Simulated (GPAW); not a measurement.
The system is GaGe.

```
Ge Ga
1.0
     0.00000    2.89784    2.89784
     2.89784    0.00000    2.89784
     2.89784    2.89784    0.00000
Ge Ga
1 1
Direct
  0.00000 0.00000 0.00000
  0.25000 0.25000 0.25000
```

The cell comes from a database or a generator and needn't be the stable form of this composition.

- Program: GPAW 26.7.0
- Task: relaxation of cell and atoms
- Functional: PBEsol
- Dispersion: D3(BJ)+ATM
- Potentials or basis: PAW data sets generated in the run's folder for this functional
- Cutoff: 600 eV
- Basis: pw
- k mesh: 8 × 8 × 8
- Occupations: fermi-dirac, width 0.05 eV
- Spin: no spin polarisation

At the start: pressure -3.2 GPa; volume 24.33 Å³/atom.

Task: How do energy, volume and symmetry change on relaxing?

Result: Over 4 steps the energy falls by 14.6 meV/atom and the volume is 22.92 Å³/atom (-5.8 %); space group F-43m (No. 216, to 0.05 Å).

The path:
```tsv
step	energy change (eV)	largest force (eV/Å)	pressure (GPa)	volume (Å³)
1	0.0000	0.0000	-3.15	48.67
2	-0.0090	0.0000	-2.68	48.17
3	-0.0290	0.0000	0.27	45.62
4	-0.0293	0.0000	-0.02	45.84
```

Final structure:
```yaml
crystal:
  lattice:
    - [0.00000, 2.84062, 2.84062]
    - [2.84062, 0.00000, 2.84062]
    - [2.84062, 2.84062, 0.00000]
  atoms:
    - { symbol: Ge, position: [0.00000, 0.00000, 0.00000] }
    - { symbol: Ga, position: [0.25000, 0.25000, 0.25000] }
```

Caveat: the real-space grid changes only in steps as the cell moves; pairwise dispersion overbinds metals, which lowers pressure and volume.

Run time: the GPAW run behind this (2 atoms in its input) took 32 s of wall time on one thread of Arm Neoverse V2. The host was shared, so the time is rough.
